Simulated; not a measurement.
# Fe2As: magnetic order and moments, part 2 of 3

This session on Fe2As sets out to find which magnetic order is lowest.

DFT PBE, scalar-relativistic, plane waves, PAW.

### 4 Relaxing from the start: ferromagnetic

The input, input.yaml:

```yaml
crystal:
  lattice:
    - [3.627, 0.0, 0.0]
    - [0.0, 3.627, 0.0]
    - [0.0, 0.0, 5.973]
  atoms:
    - { symbol: Fe, position: [0.0, 0.0, 0.0], spin: 4.0 }
    - { symbol: Fe, position: [0.5, 0.5, 0.0], spin: 4.0 }
    - { symbol: Fe, position: [0.0, 0.5, 0.33], spin: 4.0 }
    - { symbol: Fe, position: [0.5, 0.0, 0.67], spin: 4.0 }
    - { symbol: As, position: [0.0, 0.5, 0.735] }
    - { symbol: As, position: [0.5, 0.0, 0.265] }
basis:
  ecutwfc: 420
kpoints:
  mp_grid: { grid: [10, 10, 6] }
hamiltonian:
  xc: pbe
scf:
  occupations: { method: gaussian, width: 0.1 }
  lower_state_search: "off"
output:
  forces: true
  stress: true
  eigenvalues: true
  populations: true
magnetization:
  spin_polarized: true
relax:
  adjacent_minimum: "off"
  f_tol: 0.01
  max_steps: 60
  cell: { stress_tol: 0.05 }
```

The run is started by

```bash
dft run input.yaml --threads 1 --pin off --max-ram 2560MiB --backend cpu --events-out ev --progress --plain --runs-dir out
```

Standard output:

```text
Warning: RAYON_NUM_THREADS=1 ignored (pool sized by the plan → 1); use --threads N
Engine: dft, aarch64-unknown-linux-gnu
Pseudopotentials: kind: paw
Pseudopotential: Fe, paw, valence charge 16, recommended cutoff 420 eV (normal), Fe.paw
Pseudopotential: As, paw, valence charge 15, recommended cutoff 420 eV (normal), As.paw
Functional definition: PBE
  parameter kappa = 0.804
  parameter beta = 0.06672455060314922
  exchange = pbe_x(kappa = kappa, mu = beta*pi^2/3)
  correlation = pbe_c(beta = beta)
Crystal: 6 atoms, lattice volume = 78.576 Å³
Basis set: ecut = 420 eV, 1523 PW (Γ), exchange–correlation on 50×50×80 points (8 copies of the dense FFT grid, shifted against one another)
Bands: 66, of which v1, the nominal top of the filled ones, is band 47 counted from 1 (46 counted from 0)
Symmetry: 16 space group operations
Space group: P4/nmm (ITA 129), of the structure as read, at distance tolerance 4.3e-5 Å
Magnetic group: BNS 129.411 (UNI 1071), of the structure as read, at distance tolerance 4.3e-5 Å
k-points: 84 of 600
Non-local potential: Fe, projectors of the file, l = 0: 3, l = 1: 2, l = 2: 3, l = 3: 1
Non-local potential: As, projectors of the file, l = 0: 2, l = 1: 2, l = 2: 3, l = 3: 1
PAW form: soft (Blöchl's): semilocal exchange-correlation on the pseudo side does not see the compensation charge
PAW one-centre angular grid: Fe, 590 points (default); XC on 64 Gauss nodes
PAW one-centre angular grid: As, 590 points (default); XC on 64 Gauss nodes
Initial density: superposition of atomic densities (chi_scale 0.1, normalization cell)
Starting moments: Σ|m| = 16 μB on 4 of 6 sites
Initial wavefunctions: pseudopotential atomic-orbital guess
Functional: x = pbe(κ = 0.804, μ = 0.2195149727645171), c = pbe(β = 0.06672455060314922)
SCF iter   1: F=—  HF=-27633.843561 eV  |F-HF|=—  |Δ(HF+E_count)|=         —  Δρ=1.34e-1 (↑7.76e-2 ↓1.34e-1)  dr2=1.64e1  dr2_m=7.11e0  M=10.344 μB ∫|m|=10.960 μB  β_m=0.30  ethr=3.10e-3  ⟨swp⟩=5.8  Hψ=37479  notcnv=0  defer=49
preconditioner: auto → Kerker (q_TF=auto, 2.811 Å⁻¹)  [metal: Δε(μ)=0.004 eV  Ē_g=10.040 eV  σ=0.100 eV  W_gap=0.02  n_scr=36 (ndim 8)  ℏωp=27.1 eV  f_vac=0.000  D(μ)=4.83/eV (n_scr^D=46)]
spin=Collinear: Kerker preconditioning applied to the charge; magnetization (m = ρ↑ − ρ↓) channel mixes plain (no charge-response kernel on spin).
SCF iter   2: F=—  HF=-27633.794837 eV  |F-HF|=—  |Δ(HF+E_count)|=   4.87e-2  Δρ=1.19e-1 (↑1.05e-1 ↓1.19e-1)  dr2=1.05e1  dr2_m=6.34e0  M=10.248 μB ∫|m|=10.873 μB  β_m=0.30  ethr=3.10e-3  ⟨swp⟩=3.0  Hψ=17822  notcnv=0  defer=1333
Mixer restart at iter 2: flushing history
spin-set hold released at iteration 2 (the charge has settled, or the pull on large starting moments outlasts its swing): the magnetisation degrees of freedom join the quasi-Newton model from the next iteration; the mixer history was flushed
SCF iter   3: F=—  HF=-27634.872484 eV  |F-HF|=—  |Δ(HF+E_count)|=    1.08e0  Δρ=1.50e-1 (↑7.77e-2 ↓1.50e-1)  dr2=3.28e1  dr2_m=5.77e0  M=9.927 μB ∫|m|=10.667 μB  β_m=0.29  ethr=3.10e-3  ⟨swp⟩=3.2  Hψ=19662  notcnv=0  defer=1359
SCF iter   4: F=—  HF=-27634.130711 eV  |F-HF|=—  |Δ(HF+E_count)|=   7.42e-1  Δρ=8.28e-2 (↑7.41e-2 ↓8.28e-2)  dr2=5.75e0  dr2_m=2.96e0  M=9.763 μB ∫|m|=10.420 μB  β_m=0.10  ethr=3.10e-3  ⟨swp⟩=3.0  Hψ=18095  notcnv=0  defer=1351
SCF iter   5: F=—  HF=-27634.062689 eV  |F-HF|=—  |Δ(HF+E_count)|=   6.80e-2  Δρ=5.39e-2 (↑5.39e-2 ↓5.13e-2)  dr2=1.13e0  dr2_m=1.70e0  M=9.698 μB ∫|m|=10.360 μB  β_m=0.34  ethr=3.10e-3  ⟨swp⟩=2.0  Hψ=12181  notcnv=0  defer=1346
SCF iter   6: F=—  HF=-27634.290333 eV  |F-HF|=—  |Δ(HF+E_count)|=   2.28e-1  Δρ=3.02e-2 (↑2.74e-2 ↓3.02e-2)  dr2=2.75e-1  dr2_m=5.52e-1  M=8.656 μB ∫|m|=9.439 μB  β_m=0.36  ethr=1.20e-3  ⟨swp⟩=2.4  Hψ=14389  notcnv=0  defer=1347
SCF iter   7: F=—  HF=-27634.395371 eV  |F-HF|=—  |Δ(HF+E_count)|=   1.05e-1  Δρ=1.75e-2 (↑1.67e-2 ↓1.75e-2)  dr2=4.50e-2  dr2_m=1.98e-1  M=7.741 μB ∫|m|=8.581 μB  β_m=0.68  ethr=2.93e-4  ⟨swp⟩=2.0  Hψ=15259  notcnv=0  defer=1345
SCF iter   8: F=—  HF=-27634.444956 eV  |F-HF|=—  |Δ(HF+E_count)|=   4.96e-2  Δρ=1.52e-2 (↑1.27e-2 ↓1.52e-2)  dr2=1.90e-2  dr2_m=1.31e-1  M=7.203 μB ∫|m|=8.035 μB  β_m=0.84  ethr=4.79e-5  ⟨swp⟩=1.9  Hψ=15413  notcnv=0  defer=1346
SCF iter   9: F=—  HF=-27634.536416 eV  |F-HF|=—  |Δ(HF+E_count)|=   9.15e-2  Δρ=3.39e-2 (↑7.59e-3 ↓3.39e-2)  dr2=1.55e0  dr2_m=1.79e-1  M=6.885 μB ∫|m|=7.654 μB  β_m=0.92  ethr=2.03e-5  ⟨swp⟩=2.0  Hψ=19382  notcnv=0  defer=1339  recentre
SCF iter  10: F=—  HF=-27634.509393 eV  |F-HF|=—  |Δ(HF+E_count)|=   2.70e-2  Δρ=6.85e-3 (↑6.85e-3 ↓6.30e-3)  dr2=4.42e-2  dr2_m=2.23e-2  M=6.745 μB ∫|m|=7.470 μB  β_m=0.85  ethr=2.03e-5  ⟨swp⟩=2.1  Hψ=17517  notcnv=0  defer=1353
SCF iter  11: F=—  HF=-27634.520121 eV  |F-HF|=—  |Δ(HF+E_count)|=   1.07e-2  Δρ=9.42e-3 (↑5.06e-3 ↓9.42e-3)  dr2=1.86e-1  dr2_m=9.23e-3  M=6.668 μB ∫|m|=7.347 μB  β_m=0.92  ethr=2.03e-5  ⟨swp⟩=1.8  Hψ=12512  notcnv=0  defer=1368  recentre
SCF iter  12: F=—  HF=-27634.518297 eV  |F-HF|=—  |Δ(HF+E_count)|=   1.82e-3  Δρ=3.20e-3 (↑5.41e-4 ↓3.20e-3)  dr2=1.24e-2  dr2_m=1.73e-3  M=6.644 μB ∫|m|=7.307 μB  β_m=0.94  ethr=2.03e-5  ⟨swp⟩=1.7  Hψ=10736  notcnv=0  defer=1368
SCF iter  13: F=—  HF=-27634.518456 eV  |F-HF|=—  |Δ(HF+E_count)|=   1.60e-4  Δρ=2.45e-3 (↑6.32e-4 ↓2.45e-3)  dr2=1.00e-2  dr2_m=6.04e-4  M=6.631 μB ∫|m|=7.287 μB  β_m=0.77  ethr=1.32e-5  ⟨swp⟩=1.0  Hψ=9955  notcnv=0  defer=1368
SCF iter  14: F=—  HF=-27634.518215 eV  |F-HF|=—  |Δ(HF+E_count)|=   2.41e-4  Δρ=3.14e-4 (↑2.05e-4 ↓3.14e-4)  dr2=1.79e-4  dr2_m=1.58e-5  M=6.626 μB ∫|m|=7.279 μB  β_m=0.71  ethr=1.07e-5  ⟨swp⟩=1.0  Hψ=9698  notcnv=0  defer=1368
SCF iter  15: F=—  HF=-27634.518212 eV  |F-HF|=—  |Δ(HF+E_count)|=   3.14e-6  Δρ=2.56e-4 (↑2.92e-5 ↓2.56e-4)  dr2=8.78e-5  dr2_m=1.04e-5  M=6.625 μB ∫|m|=7.277 μB  β_m=0.79  ethr=1.91e-7  ⟨swp⟩=1.6  Hψ=10828  notcnv=0  defer=1368
SCF iter  16: F=—  HF=-27634.518217 eV  |F-HF|=—  |Δ(HF+E_count)|=   5.48e-6  Δρ=1.18e-4 (↑2.27e-5 ↓1.18e-4)  dr2=2.18e-5  dr2_m=1.87e-6  M=6.624 μB ∫|m|=7.277 μB  β_m=0.73  ethr=9.34e-8  ⟨swp⟩=1.0  Hψ=9739  notcnv=0  defer=1368
SCF iter  17: F=—  HF=-27634.518217 eV  |F-HF|=—  |Δ(HF+E_count)|=   4.81e-7  Δρ=5.38e-5 (↑2.09e-5 ↓5.38e-5)  dr2=5.54e-6  dr2_m=3.94e-7  M=6.625 μB ∫|m|=7.278 μB  β_m=0.64  ethr=2.32e-8  ⟨swp⟩=1.1  Hψ=9734  notcnv=0  defer=1368
SCF iter  18: F=—  HF=-27634.518217 eV  |F-HF|=—  |Δ(HF+E_count)|=   4.29e-8  Δρ=2.22e-5 (↑5.57e-6 ↓2.22e-5)  dr2=9.34e-7  dr2_m=6.25e-8  M=6.624 μB ∫|m|=7.277 μB  β_m=0.64  ethr=5.89e-9  ⟨swp⟩=1.0  Hψ=9698  notcnv=0  defer=1368
SCF iter  19: F=—  HF=-27634.518217 eV  |F-HF|=—  |Δ(HF+E_count)|=   1.37e-8  Δρ=1.18e-5 (↑3.68e-6 ↓1.18e-5)  dr2=2.59e-7  dr2_m=1.32e-8  M=6.624 μB ∫|m|=7.277 μB  β_m=0.71  ethr=9.94e-10  ⟨swp⟩=1.0  Hψ=9698  notcnv=0  defer=1368
iter 20 did not close the SCF: its close was put off until two iterations running show no level that it waits for move by more than its bar (scf_convergence_deferred on its scf_iter line)
SCF iter  20: F=-27634.518217 eV  HF=-27634.518217 eV  |F-HF|=2.79e-9  |Δ(HF+E_count)|=   5.44e-9  Δρ=1.07e-6 (↑1.03e-6 ↓1.07e-6)  dr2=3.89e-9  dr2_m=1.03e-10  M=6.624 μB ∫|m|=7.277 μB  β_m=0.79  ethr=1.06e-10  ⟨swp⟩=9.1  Hψ=42293  notcnv=0
iter 21 did not close the SCF: its close was put off until two iterations running show no level that it waits for move by more than its bar (scf_convergence_deferred on its scf_iter line)
SCF iter  21: F=-27634.518217 eV  HF=-27634.518217 eV  |F-HF|=9.28e-10  |Δ(HF+E_count)|=  3.09e-10  Δρ=5.20e-7 (↑5.06e-7 ↓5.20e-7)  dr2=1.12e-9  dr2_m=3.47e-12  M=6.624 μB ∫|m|=7.277 μB  β_m=0.86  ethr=4.14e-12  ⟨swp⟩=1.8  Hψ=25054  notcnv=0
SCF iter  22: F=-27634.518217 eV  HF=-27634.518217 eV  |F-HF|=8.22e-10  |Δ(HF+E_count)|=  1.82e-11  Δρ=6.54e-7 (↑3.09e-7 ↓6.54e-7)  dr2=8.29e-10  dr2_m=3.18e-11  M=6.624 μB ∫|m|=7.277 μB  ethr=1.19e-12  ⟨swp⟩=1.7  Hψ=25989  notcnv=0
SCF 1 converged in 22 iterations: F = -27634.518217 eV  dr2 = 8.29e-10
relax step   1: F+E_penalty+E_count = -27634.51821683 eV  Δ(F+E_penalty+E_count) = +0.000e0 eV  max|allowed force component| = 2.860e-1 eV/Å  Δτ_max = 0.0000 Å  P = -3.833 GPa  Ω = 78.576 Å³  (22 SCF iters, dr2 threshold 1.00e-7 eV, accepted)
[... from here on, the SCF cycles and remarks between the steps are left out ...]
relax step   2: F+E_penalty+E_count = -27634.56355442 eV  Δ(F+E_penalty+E_count) = -4.534e-2 eV  max|allowed force component| = 2.000e-1 eV/Å  Δτ_max = 0.0282 Å  P = -0.787 GPa  Ω = 77.339 Å³  energy of the carried Pulay correction = +4.903e-4 eV  (13 SCF iters, dr2 threshold 6.00e-7 eV, accepted)
relax step   3: F+E_penalty+E_count = -27634.58223912 eV  Δ(F+E_penalty+E_count) = -1.868e-2 eV  max|allowed force component| = 8.950e-2 eV/Å  Δτ_max = 0.0398 Å  P = +1.158 GPa  Ω = 76.943 Å³  energy of the carried Pulay correction = +6.492e-4 eV  (16 SCF iters, dr2 threshold 6.00e-7 eV, accepted)
relax step   4: F+E_penalty+E_count = -27634.58719773 eV  Δ(F+E_penalty+E_count) = -4.959e-3 eV  max|allowed force component| = 8.075e-2 eV/Å  Δτ_max = 0.0184 Å  P = -0.053 GPa  Ω = 77.824 Å³  energy of the carried Pulay correction = +2.971e-4 eV  (14 SCF iters, dr2 threshold 6.00e-7 eV, accepted)
relax step   5: F+E_penalty+E_count = -27634.58816758 eV  Δ(F+E_penalty+E_count) = -9.699e-4 eV  max|allowed force component| = 2.893e-2 eV/Å  Δτ_max = 0.0067 Å  P = +0.137 GPa  Ω = 77.853 Å³  energy of the carried Pulay correction = +2.855e-4 eV  (10 SCF iters, dr2 threshold 6.00e-7 eV, accepted)
relax step   6: F+E_penalty+E_count = -27634.58828862 eV  Δ(F+E_penalty+E_count) = -1.210e-4 eV  max|allowed force component| = 4.834e-3 eV/Å  Δτ_max = 0.0025 Å  P = +0.001 GPa  Ω = 77.869 Å³  energy of the carried Pulay correction = +2.791e-4 eV  (11 SCF iters, dr2 threshold 1.52e-7 eV, accepted)
relax step   7: F+E_penalty+E_count = -27634.58810256 eV  Δ(F+E_penalty+E_count) = +1.861e-4 eV  max|allowed force component| = 4.733e-3 eV/Å  Δτ_max = 0.0000 Å  P = +0.012 GPa  Ω = 77.869 Å³  stress off target by 1.57e-2 GPa  SCF on the basis re-selected at this cell (its energy is not comparable with the rows above)  (10 SCF iters)
basis re-selected at this cell: Δ(F+E_penalty+E_count) = +1.861e-4 eV, ΔP = +0.012 GPa vs the last step (what re-selecting the basis moved, of the pressure what is left beyond the Pulay correction that the steps carried, after the strain that the cell walked since its last selection, with what the two solves' SCF thresholds leave and, on support functions, any second-order correction that the steps lacked; it is no measure of the basis error at this ecutwfc). This SCF's stress stands 1.57e-2 GPa from its target on what of the cell is left free (relax.cell.stress_tol is 5.00e-2 GPa) and its largest allowed force component is 4.73e-3 eV/Å (relax.f_tol is 1.00e-2 eV/Å): within both
SCF converged after 10 iterations
Magnetization: 6.6393 μB (50.3196 up, 43.6804 down)
Absolute magnetization: 7.2030 μB (∫|ρ↑−ρ↓|, with the PAW one-centre terms)
Spin contamination: 0.2014 ħ² per cell (⟨S²⟩ above its minimum at these occupations)
Per-site moments (μB) at R_I (Å): [(0.8792699786521727, 0.986458701135744), (0.8792699786521715, 0.986458701135744), (2.4820864731909773, 1.0008201818884042), (2.4820864731909777, 1.0008201818884044), (-0.03965241853988235, 0.986458701135744), (-0.039652418539882425, 0.9864587011357442)]
Free energy (F): -27634.588103 eV
Harris-Foulkes:  -27634.588103 eV  (|F-HF|=2.91e-11)
Internal energy: -27634.562553 eV  (E = F + TS)
E sigma→0 (E₀):  -27634.575328 eV
Entropy (-TS):   -0.025549 eV (-4.258 meV/atom)
Fermi energy:    17.507482 eV
--- Per-component energies (eV) ---
  E_band       = -1203.293800
  E_kinetic    = 1620.254581
  E_local      = -11989.749393  (includes V_loc(G=0)·N_el)
  E_nonlocal   = -458.106740
  E_hartree    = 5568.766599
  E_xc         = -631.935212
  E_vxc        = -768.818272  (∫ρ·V_xc dr)
  E_paw        = -9143.516046  (= ΣΔE_a)
  E_vpaw       = -744.410148  (= ΣTr[D̂ρ^β])
  E_aug_tail   = 0.003122  (compensation charges beyond the density's cutoff)
  E_ewald      = -12600.279464
  E_smearing   = -0.025549  (= −TS)
  E_closure    = 0.000000  (closes the sum)
  Σ components = -27634.588103   (vs F -27634.588103, Δ=0.00e0)
--- Forces (eV/Å), atoms counted from 1 ---
  atom   1  Fe     0.00000000     0.00000000    -0.00000000
  atom   2  Fe     0.00000000     0.00000000     0.00000000
  atom   3  Fe     0.00000000     0.00000000    -0.00473270
  atom   4  Fe     0.00000000     0.00000000     0.00473270
  atom   5  As     0.00000000     0.00000000    -0.00425677
  atom   6  As     0.00000000     0.00000000     0.00425677
  max |Σ_I F_I| component: 0.00e0 eV/Å
--- Stress (GPa, compression-positive) ---
        0.010901       0.000000       0.000000
        0.000000       0.010901       0.000000
        0.000000       0.000000       0.015658
  P = ⅓ Tr σ = 0.0125 GPa (0.125 kbar)
--- Band table (eV; the first three rows and the last of 168) ---
  k-point 0 ↑: bands = ["-71.0470", "-71.0459", "-69.8452", "-69.8094", "-37.1803", "-37.1790", "-37.0935", "-37.0935", "-37.0881", "-37.0881", "-36.0073", "-36.0073", "-35.9178", "-35.8851", "-35.8533", "-35.8533", "-18.6360", "-18.6348", "-18.6335", "-18.6333", "-18.6099", "-18.6099", "-18.6085", "-18.6085", "-18.6030", "-18.6024", "3.5732", "5.4177", "10.4610", "12.7416", "12.9123", "12.9123", "13.5301", "13.8948", "14.1328", "14.3486", "14.5035", "14.5035", "14.5493", "14.5493", "14.5873", "14.9478", "15.2162", "16.0441", "16.0441", "16.1629", "16.8635", "16.8635", "16.9206", "17.0612", "17.9631", "18.2800", "19.6825", "19.7878", "19.7878", "21.9075", "23.6313", "24.3249", "24.3249", "24.5521", "26.8751", "27.8437", "28.0777", "28.7774", "28.7774", "29.6935"]
[... 3 lines left out ...]
--- Relaxed structure (6 steps of the walk, 6 accepted, 1 SCFs on fresh bases) ---
  F+E_penalty+E_count = -27634.58810256 eV   max|allowed force component| = 4.733e-3 eV/Å   (the final SCF, on the basis selected at the relaxed cell)
  cell:  # Å, volume = 77.8694 Å³
    - [3.6714322956704426, 1.6308931147675837e-34, 0.0]
    - [0.0, 3.6714322956704426, 0.0]
    - [0.0, 0.0, 5.7769143492245165]
  atoms:
    - { symbol: Fe, position: [-2.2290855837815235e-34, 2.76561486821529e-37, 4.8404583848898014e-20] }
    - { symbol: Fe, position: [0.5, 0.5, 4.8404583848898014e-20] }
    - { symbol: Fe, position: [9.983869674257194e-35, 0.5, 0.3147069144392083] }
    - { symbol: Fe, position: [0.5, -1.3828074341076531e-37, 0.6852930855607918] }
    - { symbol: As, position: [9.65199589007136e-35, 0.5, 0.7346942289988542] }
    - { symbol: As, position: [0.5, -1.3828074341076531e-37, 0.2653057710011459] }
--- Löwdin populations: 6 sites ---
  site symbol       q [e]    m [muB]
     0     Fe     15.7334     0.8988
     1     Fe     15.7334     0.8988
     2     Fe     15.4906     2.5465
     3     Fe     15.4906     2.5465
     4     As     15.3672    -0.0788
     5     As     15.3672    -0.0788
  spilling = 0.008700 (of n_electrons = 94.000000)
```

Wall time 9.5 min (1 thread of Arm Neoverse V1, shared host); peak memory 0.81 GiB.

Step by step:

```
step  energy from step 1 (eV/cell)  largest force component (eV/Å)  pressure (GPa)  volume (Å³)
   1                        0.0000                          0.2860           -3.83        78.58
   2                       -0.0453                          0.2000           -0.79        77.34
   3                       -0.0640                          0.0895            1.16        76.94
   4                       -0.0690                          0.0808           -0.05        77.82
   5                       -0.0700                          0.0289            0.14        77.85
   6                       -0.0701                          0.0048            0.00        77.87
   7                       -0.0699                          0.0047            0.01        77.87
```

Step 1 is the start. Step 7 repeats the geometry before it on a plane-wave basis chosen anew for that cell, so its energy need not be comparable with the rows above.

|  | before | after | change |
| --- | --- | --- | --- |
| a (Å) | 3.627 | 3.671 | +1.2 % |
| b (Å) | 3.627 | 3.671 | +1.2 % |
| c (Å) | 5.973 | 5.777 | -3.3 % |
| volume (Å³/atom) | 13.10 | 12.98 | -0.9 % |
| shortest distance (Å) | 2.407 | 2.391 | -0.7 % |
| space group (0.01 Å) | P4/nmm | P4/nmm | same |

Forces and stress were held to the start's 16 operations: a distortion of lower symmetry was not tested.

Result: -4605.7626 eV/atom at zero smearing, volume 12.98 Å³/atom and no gap on the mesh. Site moments in spheres: Fe +0.88 (×2), Fe +2.48 (×2) μB; cell moment 6.64 μB.

(Continued in part 3 of 3.)
